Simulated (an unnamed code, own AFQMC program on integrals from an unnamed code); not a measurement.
**GeNH₂ (doublet): quantum Monte Carlo beside coupled cluster at distance Ge1–N2 = 2.412 Å, cc-pVDZ**

How near does AFQMC come to the top of the ladder for GeNH₂ (doublet)?

Program: unnamed code, Gaussian basis, and an in-house AFQMC program on its integrals; all values are calculated. Level of theory: cc-pVDZ, frozen cores. These are calculated values, not measurements.

To be run: PBE (unrestricted); r2SCAN (unrestricted); PBE0 (unrestricted); B3LYP (unrestricted); wB97M-V (unrestricted); B2PLYP (unrestricted); CCSD(T) on UHF; CCSDT(Q) on UHF; Phaseless AFQMC, CISD trial on UHF; Phaseless AFQMC, single-determinant trial on UHF.

## 1. The system

The geometry derives from a PBE0/def2-TZVP stationary point (not a proven minimum). One bond is set to the value named and the two fragments are kept rigid. No spin-orbit coupling is included. The filled d shell of Ge may be among the frozen orbitals whatever the setting's name suggests; the logs give the count.

4 atoms, charge 0, spin multiplicity 2.

Atoms are counted from 1 here; the program's logs count them from 0.

Bond lengths: Ge1–H3 1.532 Å, Ge1–H4 1.532 Å. Angles: H3–Ge1–H4 115.0°.

## 2. PBE (unrestricted)

Input file in.yaml:

```yaml
crystal:
  periodic: [false, false, false]
  atoms:
    - {symbol: Ge, position_ang: [0.000000, 0.000000, 0.362331]}
    - {symbol: N, position_ang: [0.000000, 0.000000, -2.049669]}
    - {symbol: H, position_ang: [0.000000, 1.292510, 1.185282]}
    - {symbol: H, position_ang: [0.000000, -1.292509, 1.185282]}
basis:
  gaussian: {orbitals: cc-pVDZ}
magnetization: {spin_polarized: true, initial_magnetization: 1}
hamiltonian: {xc: {name: PBE}}
output: {orbitals: {seedname: orbitals}}
```

Launch:

```console
$ dft run in.yaml --threads 1 --pin off --events-out ev --progress --plain --max-ram 1382MiB
```

Log:

```text
Functional definition: PBE
  name "PBE"
  cite "Perdew, Burke & Ernzerhof, Phys. Rev. Lett. 77, 3865 (1996) doi:10.1103/PhysRevLett.77.3865"
  parent pbe
  parameter kappa = 0.804
  parameter beta = 0.06672455060314922
  exchange = pbe_x(kappa = kappa, mu = beta*pi^2/3)
  correlation = pbe_c(beta = beta)
549 factors; integrals over basis functions are off by at most 1.2e-3 eV
mean field evaluation 1: about -58013.8366 eV, gradient 3.9e1 eV
mean field evaluation 2: about -57897.4975 eV, gradient 9.8e1 eV
mean field evaluation 4: about -58023.5109 eV, gradient 5.9e0 eV
mean field evaluation 8: about -58023.9082 eV, gradient 3.1e-1 eV
mean field evaluation 16: about -58023.9083 eV, gradient 1.1e-3 eV
mean field evaluation 32: about -58023.9082 eV, gradient 8.6e-2 eV
mean field evaluation 64: about -58023.9083 eV, gradient 1.1e-5 eV
mean field evaluation 96: about -58022.5572 eV, gradient 7.9e-1 eV
mean field -58023.90827823 eV, -2132.3392992072 hartree, gradient 2.7e-5 eV, S^2 1.435214; 9 other end points of the search recorded, 0 dependent functions left out
reference -58023.90830704 eV, -2132.3393002659 hartree; 21, 20 occupied and 30, 31 virtual orbitals, 549 factors
Total energy: -58023.90830704 eV, -2132.3393002659 hartree
```

It took 3.4 s on 1 thread of Intel Xeon 6975P-C (Granite Rapids), shared host.

From the report: ⟨S²⟩ of the determinant 1.435 (pure doublet: 0.75). The determinant is far from a pure spin state, so its energy mixes those of several spin states (harmless only where they are near-degenerate, as at dissociation).

## 3. r2SCAN (unrestricted)

in.yaml: that of step 2 with these lines changed.

```diff
@@ -10,3 +10,2 @@
 magnetization: {spin_polarized: true, initial_magnetization: 1}
-hamiltonian: {xc: {name: PBE}}
-output: {orbitals: {seedname: orbitals}}
+hamiltonian: {xc: {name: r2SCAN}}
```

Same command.

Log, cut to the lines that bear on the results:

```text
Functional definition: r2SCAN
  name "r2SCAN"
  cite "Furness, Kaplan, Ning, Perdew & Sun, J. Phys. Chem. Lett. 11, 8208 (2020) doi:10.1021/acs.jpclett.0c02405"
  cite "Furness, Kaplan, Ning, Perdew & Sun, J. Phys. Chem. Lett. 11, 9248 (2020) doi:10.1021/acs.jpclett.0c03077"
  parent r2scan
[...]
549 factors; integrals over basis functions are off by at most 1.2e-3 eV
[...]
mean field -58033.29725770 eV, -2132.6843378389 hartree, gradient 8.7e-5 eV, S^2 1.746193; 6 other end points of the search recorded, 0 dependent functions left out
reference -58033.29726681 eV, -2132.6843381737 hartree; 21, 20 occupied and 30, 31 virtual orbitals, 549 factors
Total energy: -58033.29726681 eV, -2132.6843381737 hartree
```

It took 7 s on 1 thread of Intel Xeon 6975P-C (Granite Rapids), shared host.

From the report: ⟨S²⟩ of the determinant 1.746 (pure doublet: 0.75). The determinant is far from a pure spin state, so its energy mixes those of several spin states (harmless only where they are near-degenerate, as at dissociation).

## 4. PBE0 (unrestricted)

in.yaml: that of step 3 with these lines changed.

```diff
@@ -10,2 +10,3 @@
 magnetization: {spin_polarized: true, initial_magnetization: 1}
-hamiltonian: {xc: {name: r2SCAN}}
+hamiltonian: {xc: {name: PBE0}}
+output: {orbitals: {seedname: orbitals}}
```

The command is unchanged.

Log, cut to the lines that bear on the results:

```text
Functional definition: PBE0
  name "PBE0"
  cite "Adamo & Barone, J. Chem. Phys. 110, 6158 (1999) doi:10.1063/1.478522"
  cite "Perdew, Burke & Ernzerhof, Phys. Rev. Lett. 77, 3865 (1996) doi:10.1103/PhysRevLett.77.3865"
  parent pbe
[...]
549 factors; integrals over basis functions are off by at most 1.2e-3 eV
[...]
mean field -58025.31977773 eV, -2132.3911708570 hartree, gradient 3.7e-5 eV, S^2 1.773675; 3 other end points of the search recorded, 0 dependent functions left out
reference -58025.31979987 eV, -2132.3911716708 hartree; 21, 20 occupied and 30, 31 virtual orbitals, 549 factors
Total energy: -58025.31979987 eV, -2132.3911716708 hartree
```

Run time: 2.8 s. Hardware: 1 thread of Intel Xeon 6975P-C (Granite Rapids), shared host.

From the report: ⟨S²⟩ of the determinant 1.774 (pure doublet: 0.75). The determinant is far from a pure spin state, so its energy mixes those of several spin states (harmless only where they are near-degenerate, as at dissociation).

## 5. B3LYP (unrestricted)

in.yaml: that of step 4 with these lines changed.

```diff
@@ -10,3 +10,2 @@
 magnetization: {spin_polarized: true, initial_magnetization: 1}
-hamiltonian: {xc: {name: PBE0}}
-output: {orbitals: {seedname: orbitals}}
+hamiltonian: {xc: {name: B3LYP}}
```

Launched as before.

Log, cut to the lines that bear on the results:

```text
Functional definition: B3LYP
  name "B3LYP"
  cite "Stephens, Devlin, Chabalowski & Frisch, J. Phys. Chem. 98, 11623 (1994) doi:10.1021/j100096a001"
  cite "Becke, Phys. Rev. A 38, 3098 (1988) doi:10.1103/PhysRevA.38.3098"
  cite "Lee, Yang & Parr, Phys. Rev. B 37, 785 (1988) doi:10.1103/PhysRevB.37.785"
  cite "Vosko, Wilk & Nusair, Can. J. Phys. 58, 1200 (1980) doi:10.1139/p80-159"
[...]
549 factors; integrals over basis functions are off by at most 1.2e-3 eV
[...]
mean field -58035.55831498 eV, -2132.7674301612 hartree, gradient 1.5e-5 eV, S^2 1.646306; 6 other end points of the search recorded, 0 dependent functions left out
reference -58035.55851187 eV, -2132.7674373969 hartree; 21, 20 occupied and 30, 31 virtual orbitals, 549 factors
Total energy: -58035.55851187 eV, -2132.7674373969 hartree
```

It took 4.2 s on 1 thread of Intel Xeon 6975P-C (Granite Rapids), shared host.

From the report: ⟨S²⟩ of the determinant 1.646 (pure doublet: 0.75). The determinant is far from a pure spin state, so its energy mixes those of several spin states (harmless only where they are near-degenerate, as at dissociation).

## 6. wB97M-V (unrestricted)

in.yaml: that of step 5 with these lines changed.

```diff
@@ -10,2 +10,3 @@
 magnetization: {spin_polarized: true, initial_magnetization: 1}
-hamiltonian: {xc: {name: B3LYP}}
+hamiltonian: {xc: {name: wB97M-V}}
+output: {orbitals: {seedname: orbitals}}
```

Launched as before.

Log, cut to the lines that bear on the results:

```text
Functional definition: wB97M-V
  name "wB97M-V"
  cite "Mardirossian & Head-Gordon, J. Chem. Phys. 144, 214110 (2016) doi:10.1063/1.4952647"
  cite "Becke, J. Chem. Phys. 107, 8554 (1997) doi:10.1063/1.475007"
  cite "Vydrov & Van Voorhis, J. Chem. Phys. 133, 244103 (2010) doi:10.1063/1.3521275"
  # Of w^i u^j: cxij and so on, Table III.
[...]
  gx(w, u) = 1 - cx + cx01*u + cx10*w
  gss(w, u) = css00 + css04*u^4 + css10*w + css20*w^2 + css43*w^4*u^3
  gos(w, u) = cos00 + cos10*w + (cos20 + cos21*u)*w^2 + (cos60 + cos61*u)*w^6
[...]
      + integral(e_c_pw_mod_opposite_spin*gos(b97_w_opposite, b97_u_opposite)) + vv10(b, c)
549 factors; integrals over basis functions are off by at most 1.2e-3 eV
152 factors; integrals over basis functions are off by at most 9.3e-6 eV
[...]
mean field -58030.23006578 eV, -2132.5716206147 hartree, gradient 2.5e-5 eV, S^2 1.855624; 1 other end points of the search recorded, 0 dependent functions left out
reference -58030.23009613 eV, -2132.5716217299 hartree; 21, 20 occupied and 30, 31 virtual orbitals, 549 factors
Total energy: -58030.23009613 eV, -2132.5716217299 hartree
```

Run time: 6 s. Hardware: 1 thread of Intel Xeon 6975P-C (Granite Rapids), shared host.

From the report: ⟨S²⟩ of the determinant 1.856 (pure doublet: 0.75). The determinant is far from a pure spin state, so its energy mixes those of several spin states (harmless only where they are near-degenerate, as at dissociation).

## 7. B2PLYP (unrestricted)

in.yaml: that of step 6 with these lines changed.

```diff
@@ -10,3 +10,3 @@
 magnetization: {spin_polarized: true, initial_magnetization: 1}
-hamiltonian: {xc: {name: wB97M-V}}
-output: {orbitals: {seedname: orbitals}}
+hamiltonian: {xc: {name: B2PLYP}}
+correlation: {electrons: outside_noble_gas}
```

The command is unchanged.

Log, cut to the lines that bear on the results:

```text
Functional definition: B2PLYP
  name "B2PLYP"
  cite "Grimme, J. Chem. Phys. 124, 034108 (2006) doi:10.1063/1.2148954"
  cite "Becke, Phys. Rev. A 38, 3098 (1988) doi:10.1103/PhysRevA.38.3098"
  cite "Lee, Yang & Parr, Phys. Rev. B 37, 785 (1988) doi:10.1103/PhysRevB.37.785"
[...]
549 factors; integrals over basis functions are off by at most 1.2e-3 eV
[...]
mean field -58019.67475109 eV, -2132.1837199544 hartree, gradient 2.8e-6 eV, S^2 2.032612; 4 other end points of the search recorded, 0 dependent functions left out
15 core orbitals not correlated: weight in the atoms' cores, before any rotation towards them, 0.999 or more for the frozen orbitals, at most 0.001 for the correlated occupied ones
reference -58019.67487727 eV, -2132.1837245914 hartree; 6, 5 occupied and 30, 31 virtual orbitals, 549 factors
second order -5.87209640 eV of doubles, -0.00000000 eV of singles
Total energy: -58021.26034329 eV, -2132.2419893932 hartree
```

It took 3.5 s on 1 thread of Intel Xeon 6975P-C (Granite Rapids), shared host.

From the report: ⟨S²⟩ of the determinant 2.033 (pure doublet: 0.75). The determinant is far from a pure spin state, so its energy mixes those of several spin states (harmless only where they are near-degenerate, as at dissociation).

(Part 1 of 2 ends here.)
